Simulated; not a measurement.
# H on NbAs2 (001)

Aim: for NbAs2, prepare the clean (001) slab, then find where and how strongly H adsorbs.

Computed with an electronic-structure code (DFT PBE, scalar-relativistic, plane waves, PAW, unless a step's input says otherwise).

2 further runs of the same task are left out: 2 set aside as unsound or not needed.

**1. The system as given**

It takes space group C2/m (No. 12, monoclinic). The conventional cell has a = 9.435 Å, b = 3.411 Å, c = 7.868 Å, α = 90.00°, β = 119.40°, γ = 90.00°. Nb (site symmetry m) is surrounded by 8 As at 2.68 to 2.76 Å and 1 Nb at 3.05 Å. Around As (site symmetry m) lie 1 As at 2.48 Å and 3 Nb at 2.68 to 2.69 Å. Around As (site symmetry m) lie 5 Nb at 2.72 to 2.76 Å.

Structure file:

```cif
data_structure
_symmetry_space_group_name_H-M 'P 1'
_symmetry_Int_Tables_number 1
_cell_length_a 5.0162
_cell_length_b 5.0162
_cell_length_c 7.8682
_cell_angle_alpha 117.499
_cell_angle_beta 117.499
_cell_angle_gamma 39.750
_cell_volume 110.29
loop_
_atom_site_label
_atom_site_type_symbol
_atom_site_fract_x
_atom_site_fract_y
_atom_site_fract_z
_atom_site_occupancy
Nb1 Nb 0.82486 0.86153 0.30418 1
Nb2 Nb 0.13847 0.17514 0.69582 1
As1 As 0.12315 0.15982 0.02851 1
As2 As 0.84018 0.87685 0.97149 1
As3 As 0.57652 0.61319 0.39321 1
As4 As 0.38681 0.42348 0.60679 1
```

It is the result of an earlier relaxation at this level (volume 18.38 Å³/atom; gap on the mesh: none (metal)).

**2. Cutting the slab**

Planes are indexed in the bulk's conventional cell (C2/m (No. 12)), a = 9.435 Å, b = 3.411 Å, c = 7.868 Å, α = 90.00°, β = 119.40°, γ = 90.00°.

A (001) slab, 13.3 Å thick as cut, with 17 Å of vacuum; its outer planes are As (top) and As (bottom).

The slab as cut. Its planes from the bottom up:

```tsv
plane	atoms per cell	height over the lowest (Å)
1	As	0.00
2	Nb	1.89
3	As	2.50
4	As	3.96
5	Nb	4.57
6	As	6.46
7	As	6.85
8	Nb	8.74
9	As	9.35
10	As	10.82
11	Nb	11.43
12	As	13.32
```

**3. The clean surface, relaxed**

input.yaml

```yaml
crystal:
  lattice:
    - [3.4107075962, 0.0, 0.0]
    - [-1.7053537981, 4.7174039824, 0.0]
    - [0.0, 0.0, 30.318161977]
  atoms:
    - { symbol: As, position: [0.2979790106, 0.5592913545, 0.2803600036] }
    - { symbol: Nb, position: [0.7091408104, 0.3816149541, 0.3426837056] }
    - { symbol: As, position: [0.9939312298, 0.9511957929, 0.3628136724] }
    - { symbol: As, position: [0.2710947361, 0.5055228055, 0.4110998056] }
    - { symbol: Nb, position: [0.5558851555, 0.0751036443, 0.4312297725] }
    - { symbol: As, position: [0.9670469553, 0.8974272439, 0.4935534745] }
    - { symbol: As, position: [0.7074321103, 0.378197554, 0.5064465255] }
    - { symbol: Nb, position: [0.1185939101, 0.2005211536, 0.5687702275] }
    - { symbol: As, position: [0.4033843295, 0.7701019924, 0.5889001944] }
    - { symbol: As, position: [0.6805478358, 0.324429005, 0.6371863276] }
    - { symbol: Nb, position: [0.9653382552, 0.8940098438, 0.6573162944] }
    - { symbol: As, position: [0.376500055, 0.7163334434, 0.7196399964] }
basis:
  ecutwfc: 420
kpoints:
  mp_grid: { grid: [9, 6, 1] }
hamiltonian:
  xc: pbe
scf:
  occupations: { method: gaussian, width: 0.1 }
output:
  forces: true
  eigenvalues: true
  write_density: true
  write_potential: true
  elf: true
  volumetric_format: npy
relax:
  adjacent_minimum: "off"
  f_tol: 0.03
  max_steps: 70
  constraints: [{ sites: [0, 1, 2, 3, 4, 5] }]
efield:
  axis: 3
  dipole_correction: true
  ramp_width: 0.04
```

On the command line:

```console
> dft run input.yaml --threads 4 --pin off --max-ram 10240MiB --backend cpu --events-out ev --progress --plain --runs-dir out
```

Output:

```text
Warning: crystal.symmetry: narrowed to the stabiliser of the k-point mesh — unitary ops 2 → 1; excluded 1 operation that carries a point of the 9×6×1 mesh (shift [0, 0, 0]) off the mesh (the run samples exactly the mesh kpoints.mp_grid names, as under crystal.symmetry.detect: false, and its converged state has the mesh's symmetry, not the crystal's; ε∞, the Born charges and the force constants of a linear response (`dielectric:` by the response, `phonons.method: dfpt`) are averaged over those of the crystal's operations that the state keeps within a tolerance, where `mesh_tensors`, `unaveraged_element` or `gamma_mean_max_change_ev_ang2` stands beside them; a row that `dielectric.field_direction` solves alone is averaged likewise, with nothing beside; a Γ-centred mesh of equal divisions is mapped onto itself by every operation and keeps the whole group, as does a half-shifted one under kpoints.further_shifts: images)
Warning: RAYON_NUM_THREADS=4 ignored (pool sized by the plan → 4); use --threads N
Engine: dft, aarch64-unknown-linux-gnu
Pseudopotentials: kind: paw
Pseudopotential: As, paw, valence charge 15, recommended cutoff 420 eV (normal), As.paw
Pseudopotential: Nb, paw, valence charge 13, recommended cutoff 420 eV (normal), Nb.paw
Functional definition: PBE
  parameter kappa = 0.804
  parameter beta = 0.06672455060314922
  exchange = pbe_x(kappa = kappa, mu = beta*pi^2/3)
  correlation = pbe_c(beta = beta)
Crystal: 12 atoms, lattice volume = 487.810 Å³
Basis set: ecut = 420 eV, 9599 PW (Γ), exchange–correlation on 48×72×432 points (8 copies of the dense FFT grid, shifted against one another)
Bands: 104, of which v1, the nominal top of the filled ones, is band 86 counted from 1 (85 counted from 0)
Symmetry: 1 space group operations
k-points: 28 of 54 (time reversal used)
Non-local potential: As, projectors of the file, l = 0: 2, l = 1: 2, l = 2: 3, l = 3: 1
Non-local potential: Nb, projectors of the file, l = 0: 3, l = 1: 2, l = 2: 2, l = 3: 1
PAW form: soft (Blöchl's): semilocal exchange-correlation on the pseudo side does not see the compensation charge
PAW one-centre angular grid: As, 590 points (default); XC on 64 Gauss nodes
PAW one-centre angular grid: Nb, 590 points (default); XC on 64 Gauss nodes
Initial density: superposition of atomic densities (neutral atoms: chi_scale 0, normalization atom), corrected by the library's trained network
Initial wavefunctions: pseudopotential atomic-orbital guess
Functional: x = pbe(κ = 0.804, μ = 0.2195149727645171), c = pbe(β = 0.06672455060314922)
SCF iter   1: F=—  HF=-57061.364217 eV  |F-HF|=—  |Δ(HF+E_count)|=         —  Δρ=4.69e-3  dr2=1.13e0  ethr=1.77e-3  p=0.000 e·Å  D=1.02e-13 V/Å  ΔV_dip=-0.00 eV  dr2_dipole=1.92e-6  V_vac-E_F(+/−)=5.70/5.70 eV  ⟨swp⟩=7.0  Hψ=10886  notcnv=0  defer=32
efield: sawtooth ramp at fractional position 0.9800 (placed from the atoms, in the widest stretch of the axis that holds none; the zero of the levels goes with the place), width 0.0400; the density the first Hamiltonian is built on has a dipole p = 0.000 e·Å; the dipole correction subtracts the counter field D = 1.02e-13 V/Å, which shifts the + side's vacuum level by -0.00 eV against the − side's; the planar-averaged density in the ramp window peaks in size at 2.4e-6 e/Å³
preconditioner: auto → LDOS  [metal: Δε(μ)=0.002 eV  Ē_g=7.012 eV  σ=0.100 eV  W_gap=0.01  n_scr=104 (ndim 8)  ℏωp=13.0 eV  f_vac=0.489  D(μ)=8.83/eV (n_scr^D=38)  β→1.0]
SCF iter   2: F=—  HF=-57061.332762 eV  |F-HF|=—  |Δ(HF+E_count)|=   3.15e-2  Δρ=1.91e-3  dr2=4.08e-2  ethr=6.60e-4  p=-0.000 e·Å  D=-7.94e-6 V/Å  ΔV_dip=0.00 eV  dr2_dipole=3.41e-6  V_vac-E_F(+/−)=5.59/5.59 eV  ⟨swp⟩=1.8  Hψ=3452  notcnv=0  defer=134
SCF iter   3: F=—  HF=-57061.327071 eV  |F-HF|=—  |Δ(HF+E_count)|=   5.69e-3  Δρ=1.16e-3  dr2=3.99e-2  ethr=2.37e-5  p=-0.000 e·Å  D=-4.93e-6 V/Å  ΔV_dip=0.00 eV  dr2_dipole=7.93e-8  V_vac-E_F(+/−)=5.57/5.57 eV  ⟨swp⟩=3.4  Hψ=5048  notcnv=0  defer=134
SCF iter   4: F=—  HF=-57061.324126 eV  |F-HF|=—  |Δ(HF+E_count)|=   2.94e-3  Δρ=3.19e-4  dr2=1.26e-3  ethr=2.32e-5  p=-0.000 e·Å  D=-2.10e-6 V/Å  ΔV_dip=0.00 eV  dr2_dipole=5.94e-8  V_vac-E_F(+/−)=5.55/5.55 eV  ⟨swp⟩=2.0  Hψ=3175  notcnv=0  defer=134
SCF iter   5: F=—  HF=-57061.324264 eV  |F-HF|=—  |Δ(HF+E_count)|=   1.37e-4  Δρ=1.26e-4  dr2=1.75e-4  ethr=7.30e-7  p=-0.000 e·Å  D=-8.78e-7 V/Å  ΔV_dip=0.00 eV  dr2_dipole=2.01e-8  V_vac-E_F(+/−)=5.55/5.55 eV  ⟨swp⟩=2.9  Hψ=4647  notcnv=0  defer=91
SCF iter   6: F=-57061.324257 eV  HF=-57061.324267 eV  |F-HF|=1.01e-5  |Δ(HF+E_count)|=   3.14e-6  Δρ=4.44e-5  dr2=2.16e-5  ethr=1.31e-8  p=-0.000 e·Å  D=-4.70e-8 V/Å  ΔV_dip=0.00 eV  dr2_dipole=3.62e-10  V_vac-E_F(+/−)=5.55/5.55 eV  ⟨swp⟩=19.7  Hψ=30222  notcnv=0
SCF 1 converged in 6 iterations: F = -57061.324257 eV  dr2 = 2.16e-5
  Residual-converged pass: ⟨swp⟩=1.0  Hψ=3024  notcnv=0  max |occ|·‖R‖ = 6.9e-9 eV (tolerance 1.0e-8 eV)  dr2=2.16e-5  dr2_onsite=6.35e-7  max |Δocc| = 1.0e-10
relax step   1: F+E_penalty+E_count = -57061.32425657 eV  Δ(F+E_penalty+E_count) = +0.000e0 eV  max|allowed force component| = 5.773e-1 eV/Å  Δτ_max = 0.0000 Å  (6 SCF iters, dr2 threshold 2.25e-5 eV, accepted)
[... from here on, the SCF cycles and remarks between the steps are left out ...]
relax step   2: F+E_penalty+E_count = -57061.39151269 eV  Δ(F+E_penalty+E_count) = -6.726e-2 eV  max|allowed force component| = 2.094e-1 eV/Å  Δτ_max = 0.1910 Å  (6 SCF iters, dr2 threshold 2.08e-5 eV, accepted)
relax step   3: F+E_penalty+E_count = -57061.44170135 eV  Δ(F+E_penalty+E_count) = -5.019e-2 eV  max|allowed force component| = 3.883e-1 eV/Å  Δτ_max = 0.1950 Å  (7 SCF iters, dr2 threshold 2.74e-6 eV, accepted)
relax step   4: F+E_penalty+E_count = -57061.50922961 eV  Δ(F+E_penalty+E_count) = -6.753e-2 eV  max|allowed force component| = 6.799e-1 eV/Å  Δτ_max = 0.1972 Å  (6 SCF iters, dr2 threshold 1.98e-5 eV, accepted)
relax step   5: F+E_penalty+E_count = -57061.58256349 eV  Δ(F+E_penalty+E_count) = -7.333e-2 eV  max|allowed force component| = 6.077e-1 eV/Å  Δτ_max = 0.1951 Å  (6 SCF iters, dr2 threshold 1.00e-4 eV, accepted)
relax step   6: F+E_penalty+E_count = -57061.63153144 eV  Δ(F+E_penalty+E_count) = -4.897e-2 eV  max|allowed force component| = 1.314e-1 eV/Å  Δτ_max = 0.1944 Å  (5 SCF iters, dr2 threshold 1.00e-4 eV, accepted)
relax step   7: F+E_penalty+E_count = -57061.63272573 eV  Δ(F+E_penalty+E_count) = -1.194e-3 eV  max|allowed force component| = 1.925e-1 eV/Å  Δτ_max = 0.0830 Å  (7 SCF iters, dr2 threshold 1.08e-6 eV, accepted)
relax step   8: F+E_penalty+E_count = -57061.63690042 eV  Δ(F+E_penalty+E_count) = -4.175e-3 eV  max|allowed force component| = 4.012e-2 eV/Å  Δτ_max = 0.0372 Å  (6 SCF iters, dr2 threshold 2.32e-6 eV, accepted)
relax step   9: F+E_penalty+E_count = -57061.63700767 eV  Δ(F+E_penalty+E_count) = -1.072e-4 eV  max|allowed force component| = 1.143e-2 eV/Å  Δτ_max = 0.0086 Å  (6 SCF iters, accepted)
WARN: The output density's exchange-correlation potential varies sharply where the density is thin. Do not read a vacuum level from v_tot or v_xc, or from such a field of the output density. On a cell that repeats whose density bears no net charge and no dipole along the vacuum's axis use v_es (v_loc + v_h of the components); under efield.dipole_correction with no amplitude use v_es + v_field, which holds any external_charges[].barrier, or the levels of the report's work_function block, which leave it out; under a non-zero efield.amplitude the vacuum is tilted and has no level; on a cell that repeats and bears such a dipole with no correction it is tilted too, and efield.dipole_correction with no amplitude gives each side of its ramp a level where efield: is served; in a cell that repeats whose density bears a net charge (total_charge, or a fill off its count) it is curved and has none; of a slab under crystal.periodic whose density bears no net charge use v_es, which has a level on each side, short of where the two are joined; of another it falls or rises all the way out and has none; of a slab beside external_charges read slab_vacuum_level instead, which it has where they leave it neutral. The grid or the basis barely resolves most such structure, and the values can differ between equally converged runs; as a rule a tighter scf.convergence.dr2_threshold does not remove it. Where the density itself ripples (under the LDA too) a higher basis.ecutwfc lessens it. The files hold the spikes' plane waves up to the density's cutoff. Files: v_tot_of_output_density and the like, and their columns of v_z.tsv (output.write_potential); v_xc_of_output_density and the like, and their columns of v_comp_z.tsv (output.write_potential_components). Measured: with its Gaussian average of σ = 0.25 Å subtracted twice, the exchange-correlation potential is over 0.1 eV at 11 of the grid points where the equally averaged density (valence and model cores) is under 1e-3 e/Å³, and 0.129 eV at the most among them, at an averaged density of 9.7e-4 e/Å³. The input density's (outcome.potential() and, of a run that writes arrays, v_tot and v_xc) is over 0.1 eV, so measured, at 10 points of its own thin density, 0.129 eV at the most. See output.write_potential in the manual, Limitations
SCF converged after 6 iterations
Free energy (F): -57061.637008 eV
Harris-Foulkes:  -57061.637008 eV  (|F-HF|=1.38e-8)
Internal energy: -57061.596421 eV  (E = F + TS)
E sigma→0 (E₀):  -57061.616714 eV
Entropy (-TS):   -0.040586 eV (-3.382 meV/atom)
Fermi energy:    3.607289 eV
Dipole field:    D = 0.024068 V/Å  (p = 0.064883 e·Å, saw-weighted, corrected)
Work function:   Φ+ = 4.8285 eV   Φ− = 5.5582 eV
Levels:          The Fermi level and band energies are counted from a zero that moves with the ramp; work functions are not
--- Per-component energies (eV) ---
  E_band       = -3667.629537
  E_kinetic    = 2395.128705
  E_local      = -266765.438939  (includes V_loc(G=0)·N_el)
  E_nonlocal   = -4885.106469
  E_hartree    = 132823.160631
  E_xc         = -1334.058483
  E_vxc        = -1483.715129  (∫ρ·V_xc dr)
  E_paw        = -26975.963561  (= ΣΔE_a)
  E_vpaw       = 1425.098159  (= ΣTr[D̂ρ^β])
  E_aug_tail   = 0.000094  (compensation charges beyond the density's cutoff)
  E_efield     = 0.000781  (sawtooth field / dipole correction)
  E_vefield    = 0.139494  (∫n·V_field dr)
  E_ewald      = 107680.680820
  E_smearing   = -0.040586  (= −TS)
  E_closure    = -0.000000  (closes the sum)
  Σ components = -57061.637008   (vs F -57061.637008, Δ=0.00e0)
--- Forces (eV/Å), atoms counted from 1 ---
  atom   1  As    -0.00071978    -0.07842704     0.58497635
  atom   2  Nb    -0.00036398     0.20017870    -0.56658652
  atom   3  As    -0.00385014    -0.20459414    -0.08465298
  atom   4  As     0.00096324     0.06673376    -0.07563330
  atom   5  Nb     0.00312363     0.03632291     0.17005113
  atom   6  As     0.00141193    -0.01951655    -0.02951430
  atom   7  As    -0.00003619    -0.00134850     0.00197260
  atom   8  Nb    -0.00089797     0.00752452     0.01109547
  atom   9  As     0.00032407    -0.00354901    -0.01143189
  atom  10  As     0.00024463     0.00187047    -0.00302998
  atom  11  Nb     0.00054302    -0.00362624     0.00105258
  atom  12  As    -0.00074435    -0.00155811     0.00168894
  max |Σ_I F_I| component: 1.19e-5 eV/Å
--- Band table (eV; the first three rows and the last of 28) ---
  k-point 0: bands = ["-51.6025", "-51.4248", "-51.2538", "-51.2183", "-32.1287", "-32.1279", "-32.0987", "-32.0914", "-32.0800", "-31.9894", "-31.9436", "-31.9308", "-31.9197", "-31.8898", "-31.8590", "-31.8503", "-31.8368", "-31.8334", "-31.8115", "-31.7783", "-31.7745", "-31.7711", "-31.7680", "-31.7546", "-31.7434", "-31.7381", "-31.6959", "-31.6622", "-31.6412", "-31.5571", "-31.5515", "-31.5359", "-31.5340", "-31.5300", "-31.5214", "-31.5183", "-31.5174", "-31.5087", "-31.5001", "-31.2561", "-31.2464", "-31.1605", "-31.1323", "-31.1035", "-27.7863", "-27.7043", "-27.5643", "-27.5635", "-27.4549", "-27.4424", "-27.4216", "-27.4060", "-27.3362", "-27.2403", "-27.1921", "-27.1637", "-9.8900", "-9.3657", "-8.5833", "-7.3849", "-6.4587", "-5.8564", "-5.6700", "-4.8895", "-1.9926", "-1.3800", "-1.0485", "-0.9627", "0.1635", "0.4631", "0.9020", "1.3072", "1.3305", "1.4631", "1.8509", "1.8858", "1.9221", "2.0252", "2.2270", "2.2533", "2.7302", "2.8699", "2.8856", "3.0278", "3.5519", "3.7947", "3.9695", "4.4490", "4.5501", "5.3191", "5.3462", "5.6706", "5.7796", "5.7925", "5.9121", "6.2794", "6.3777", "6.6931", "7.0407", "7.1772", "7.4772", "7.4831", "7.9562", "8.0900"]
[... 3 lines left out ...]
--- Relaxed structure (9 steps of the walk, 9 accepted, 0 SCFs on fresh bases) ---
  F+E_penalty+E_count = -57061.63700767 eV   max|allowed force component| = 1.143e-2 eV/Å
  atoms:
    - { symbol: As, position: [0.2979790105749999, 0.5592913544999999, 0.2803600036] }
    - { symbol: Nb, position: [0.709140810375, 0.3816149541, 0.34268370559999994] }
    - { symbol: As, position: [0.993931229775, 0.9511957928999999, 0.36281367239999995] }
    - { symbol: As, position: [0.2710947360749999, 0.5055228054999998, 0.4110998056] }
    - { symbol: Nb, position: [0.555885155475, 0.0751036443, 0.43122977249999994] }
    - { symbol: As, position: [0.9670469552750001, 0.8974272438999998, 0.4935534745] }
    - { symbol: As, position: [0.7066821166605302, 0.37695175572177064, 0.5068466548562447] }
    - { symbol: Nb, position: [0.11696665916068644, 0.19668079063746993, 0.5688601507370791] }
    - { symbol: As, position: [0.40238972278746615, 0.7675067944557984, 0.5891724542089677] }
    - { symbol: As, position: [0.6729735713214395, 0.3097583010337916, 0.6396799321443968] }
    - { symbol: Nb, position: [0.9564763526592511, 0.876681814626735, 0.6575528422404797] }
    - { symbol: As, position: [0.290136970798227, 0.5447364443656175, 0.7035893405463526] }
```

Wall time 8.4 min (4 threads of Arm Neoverse V2, shared host); peak memory 2 GiB.

Step by step:

```
step  E - E(step 1) (eV/cell)  largest force component (eV/Å)
   1                   0.0000                          0.5773
   2                  -0.0673                          0.2094
   3                  -0.1174                          0.3883
   4                  -0.1850                          0.6799
   5                  -0.2583                          0.6077
   6                  -0.3073                          0.1314
   7                  -0.3085                          0.1925
   8                  -0.3126                          0.0401
   9                  -0.3128                          0.0114
```

Step 1 is the start.

The cell repeats along c, and a dipole correction in the vacuum removes the field between the copies.

Atoms 1, 2, 3, 4, 5, 6, counted from 1, stay fixed.

From the log: work function 4.83 eV (top face), 5.56 eV (bottom face); dipole along +c 0.065 e·Å per cell.

Plane-averaged electrostatic potential energy of an electron across the slab, counted from the Fermi level:

(z (Å), V (eV)): (2.53, 5.56), (3.09, 5.56), (3.65, 5.56), (3.93, 5.56), (4.49, 5.56), (5.05, 5.56), (5.61, 5.55), (6.18, 5.51), (6.46, 5.46), (7.02, 5.09), (7.58, 3.23), (8.14, 0.78), (8.70, 0.58), (8.98, -0.26), (9.54, -0.85), (10.11, -9.09), (10.67, -11.01), (11.23, -4.13), (11.51, -3.55), (12.07, -3.56), (12.63, -8.86), (13.19, -11.54), (13.76, -2.97), (14.04, -0.93), (14.60, -3.46), (15.16, -3.89), (15.72, -3.55), (16.00, -2.04), (16.56, -3.07), (17.12, -11.72), (17.69, -9.18), (18.25, -3.61), (18.53, -3.59), (19.09, -4.60), (19.65, -11.33), (20.21, -10.94), (20.77, -4.47), (21.05, -1.99), (21.62, -0.20), (22.18, 1.90), (22.74, 4.24), (23.30, 4.71), (23.58, 4.77), (24.14, 4.82), (24.70, 4.83), (25.27, 4.83), (25.83, 4.83), (26.11, 4.83), (26.67, 4.83), (27.23, 4.83)

Axes a, b and c in the maps are those of this run's conventional cell (a, b, c = 9.435, 3.411, 30.318 Å).

Density in a lattice plane of the grid's cell (edges 9.43 and 30.32 Å, at 0.481 of the third edge), which holds As and Nb.

Ten even steps from ' ' (0.00 e/Å³) to '@' (20.42 e/Å³):
```
                
                
                
                
                
            @@  
  ==  ....      
              ##
          ..    
  ....  ::      
..              
            ##  
  ....  ==      
            ..  
                
                
                
                
                
                
```
Columns run along the first of these edges and rows up along the second, over one cell in 8 and 20 even steps from the bottom left corner. Atoms in the plane (fractional): As at (0.78, 0.28), Nb at (0.19, 0.34), As at (0.48, 0.36), As at (0.75, 0.41), Nb at (0.04, 0.43), As at (0.45, 0.49), As at (0.19, 0.51), Nb at (0.60, 0.57), As at (0.88, 0.59), As at (0.15, 0.64), Nb at (0.44, 0.66), As at (0.77, 0.70).

ELF in the same plane.

Ten even steps from '0' (0.00) to '9' (0.88):
```
00000000
00000000
00000000
00000000
00000695
10220727
43788213
47222362
36412826
15564111
83126363
22327326
28883430
01310566
00100489
00000022
00000000
00000000
00000000
00000000
```
Columns run along the first of these edges and rows up along the second, over one cell in 8 and 20 even steps from the bottom left corner. Atoms in the plane (fractional): As at (0.78, 0.28), Nb at (0.19, 0.34), As at (0.48, 0.36), As at (0.75, 0.41), Nb at (0.04, 0.43), As at (0.45, 0.49), As at (0.19, 0.51), Nb at (0.60, 0.57), As at (0.88, 0.59), As at (0.15, 0.64), Nb at (0.44, 0.66), As at (0.77, 0.70).

Both are smooth fields of the valence electrons: close to the nuclei they are not physical.

Outside the cores ELF peaks at 0.89 beside As, off the lines to its neighbours, 1.3 Å from As; 0.80 on the As–Nb line, 1.1 Å from As; 0.72 on the As–As line, 1.2 Å from As.

[end of part 1 of 4]
